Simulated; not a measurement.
# WH₄ (triplet): correlated methods under varied settings at a displaced geometry (v2)

What do other methods and options give for WH₄ (triplet) at this geometry, and how long do they take?

Program: an electronic-structure code, Gaussian basis. Level of theory: the settings change from run to run. These are calculated values, not measurements.

16 further runs of the same task are left out: 5 that didn't finish, 11 set aside as unsound or not needed.

## 1. What is computed

The geometry is a PBE0/def2-TZVP stationary point (not a proven minimum) with its atoms shifted at random (size 0.100 Å). No spin-orbit coupling is included. Elements past krypton take def2 core potentials.

5 atoms, charge 0, spin multiplicity 3.

Atoms are counted from 1 here; the program's logs count them from 0.

Bond lengths: W1–H2 1.627 Å, W1–H3 1.772 Å, W1–H4 1.650 Å, W1–H5 1.753 Å. Angles: H2–W1–H3 108.1°, H2–W1–H4 108.9°, H2–W1–H5 119.8°, H3–W1–H4 105.9°, H3–W1–H5 106.8°, H4–W1–H5 106.5°.

## 2. BCCD(T) on UHF/def2-mTZVP

File in.yaml:

```yaml
crystal:
  periodic: [false, false, false]
  atoms:
    - {symbol: W, position_ang: [0.001966, 0.001038, 0.000239]}
    - {symbol: H, position_ang: [0.819795, 0.994714, 0.995534]}
    - {symbol: H, position_ang: [-1.072391, -1.004514, 0.987750]}
    - {symbol: H, position_ang: [-0.984878, 0.904217, -0.965632]}
    - {symbol: H, position_ang: [0.878861, -1.083714, -1.061315]}
basis:
  gaussian: {orbitals: def2-mTZVP}
magnetization: {spin_polarized: true, initial_magnetization: 2}
correlation: {method: bccd_t, electrons: outside_noble_gas}
```

Command:

```
> dft run in.yaml --threads 1 --pin off --events-out ev --progress --plain --max-ram 2393MiB
```

What it wrote, shortened:

```text
Functional definition: HF
  name "HF"
  cite "Fock, Z. Phys. 61, 126 (1930) doi:10.1007/BF01340294"
  parent pbe
[...]
558 factors; integrals over basis functions are off by at most 1.3e-4 eV
[...]
mean field -1866.26375306 eV, -68.5839279261 hartree, gradient 4.6e-6 eV, S^2 2.068940; 0 other end points of the search recorded, 0 dependent functions left out
4 core orbitals not correlated: weight in the atoms' cores, before any rotation towards them, 0.999 or more for the frozen orbitals, at most 0.001 for the correlated occupied ones
reference -1866.26375306 eV, -68.5839279261 hartree; 6, 4 occupied and 38, 40 virtual orbitals, 558 factors
second order -2.69908554 eV of doubles, -0.00000000 eV of singles
cycle   1  -3.16135946 eV  change   -4.6e-1 eV  update   7.7e-2
[...]
cycle  12  -3.49049580 eV  change   -5.8e-6 eV  update   1.2e-5
perturbative correction -0.10898883 eV, -0.0040052657 hartree
Total energy: -1869.86323770 eV, -68.7162065466 hartree
```

It took 4.2 s on 1 thread of Intel Xeon Platinum 8259CL at 2.50GHz, shared host.

From the report: ⟨S²⟩ of the determinant 2.069 (pure triplet: 2.00); correlation -3.5995 eV; largest double amplitude 0.03.

## 3. MP2 on ROHF/def2-SVP

Edit in.yaml of step 2 so:

```diff
@@ -9,4 +9,4 @@
 basis:
-  gaussian: {orbitals: def2-mTZVP}
-magnetization: {spin_polarized: true, initial_magnetization: 2}
-correlation: {method: bccd_t, electrons: outside_noble_gas}
+  gaussian: {orbitals: def2-SVP, point_charges: [{charge: 1.00, position_ang: [5.280, -0.608, 0.061]}]}
+magnetization: {spin_polarized: false, initial_magnetization: 2}
+correlation: {method: mp2, electrons: valence}
```

Same command.

What it wrote:

```text
Functional definition: HF
  name "HF"
  cite "Fock, Z. Phys. 61, 126 (1930) doi:10.1007/BF01340294"
  parent pbe
  exchange = exact_x
  correlation = 0
529 factors; integrals over basis functions are off by at most 8.0e-4 eV
mean field evaluation 1: about -1865.5015 eV, gradient 1.2e1 eV
mean field evaluation 2: about -1865.5069 eV, gradient 1.2e1 eV
mean field evaluation 4: about -1866.4226 eV, gradient 1.8e0 eV
mean field evaluation 8: about -1866.4471 eV, gradient 8.6e-4 eV
mean field -1866.44708410 eV, -68.5906652173 hartree, gradient 1.9e-6 eV, S^2 2.000000; 1 other end points of the search recorded, 0 dependent functions left out
mean field evaluation 16: about -1865.5764 eV, gradient 1.0e1 eV
reference -1866.44708410 eV, -68.5906652173 hartree; 10, 8 occupied and 42, 44 virtual orbitals, 529 factors
second order -8.14196482 eV of doubles, -0.09918040 eV of singles
Total energy: -1874.68822932 eV, -68.8935217181 hartree
```

It took 0.84 s on 1 thread of Intel Xeon Platinum 8259CL at 2.50GHz, shared host.

## 4. CCSD/def2-TZVP

Edit in.yaml of step 3 so:

```diff
@@ -9,4 +9,6 @@
 basis:
-  gaussian: {orbitals: def2-SVP, point_charges: [{charge: 1.00, position_ang: [5.280, -0.608, 0.061]}]}
-magnetization: {spin_polarized: false, initial_magnetization: 2}
-correlation: {method: mp2, electrons: valence}
+  gaussian: {orbitals: def2-TZVP}
+magnetization: {spin_polarized: true, initial_magnetization: 2}
+hamiltonian: {xc: {name: PBE}, pseudopotentials: {relativity: none}}
+correlation: {method: ccsd, electrons: outside_noble_gas}
+scf: {lower_state_search: full}
```

The command is unchanged.

What it wrote, shortened:

```text
Functional definition: PBE
  name "PBE"
  cite "Perdew, Burke & Ernzerhof, Phys. Rev. Lett. 77, 3865 (1996) doi:10.1103/PhysRevLett.77.3865"
  parent pbe
[...]
571 factors; integrals over basis functions are off by at most 8.7e-4 eV
[...]
mean field -1888.36218774 eV, -69.3960304218 hartree, gradient 3.1e-6 eV, S^2 2.018342; 6 other end points of the search recorded, 0 dependent functions left out
4 core orbitals not correlated: weight in the atoms' cores, before any rotation towards them, 0.999 or more for the frozen orbitals, at most 0.001 for the correlated occupied ones
reference -1866.28717690 eV, -68.5847887361 hartree; 6, 4 occupied and 54, 56 virtual orbitals, 571 factors
second order -5.57279103 eV of doubles, -0.62946854 eV of singles
cycle   1  -6.07250607 eV  change    9.2e-2 eV  update   9.4e-2
[...]
cycle  11  -6.37760744 eV  change   -5.5e-6 eV  update   1.2e-5
Total energy: -1872.66478434 eV, -68.8191614866 hartree
```

Run time: 12 s. Hardware: 1 thread of Intel Xeon Platinum 8259CL at 2.50GHz, shared host.

From the report: ⟨S²⟩ of the determinant 2.018 (pure triplet: 2.00); correlation -6.3776 eV; T1 0.030; largest double amplitude 0.03. The orbitals are Kohn-Sham ones, so correlation energy and T1 don't compare with those on Hartree-Fock orbitals.

## 5. The runs in one table

```
                                       level         correlated  functions  energy (eV)    time
                   BCCD(T) on UHF/def2-mTZVP  outside noble gas         48   -1869.8632   4.2 s
MP2 on ROHF/def2-SVP (beside a point charge)            valence         52   -1874.6882  0.84 s
            CCSD/def2-TZVP (on PBE orbitals)  outside noble gas         64   -1872.6648    12 s
```

## 6. Results

| quantity | value |
| --- | --- |
| runs | 3 |
| quickest | MP2 on ROHF/def2-SVP (beside a point charge), 0.84 s |
| slowest | CCSD/def2-TZVP (on PBE orbitals), 12 s |

**Reading.** Total energies in different bases, with other cores or another treatment of relativity can't be set against each other. CCSD/def2-TZVP (on PBE orbitals) took 15 times as long as MP2 on ROHF/def2-SVP (beside a point charge); the jobs differ in more than the method.
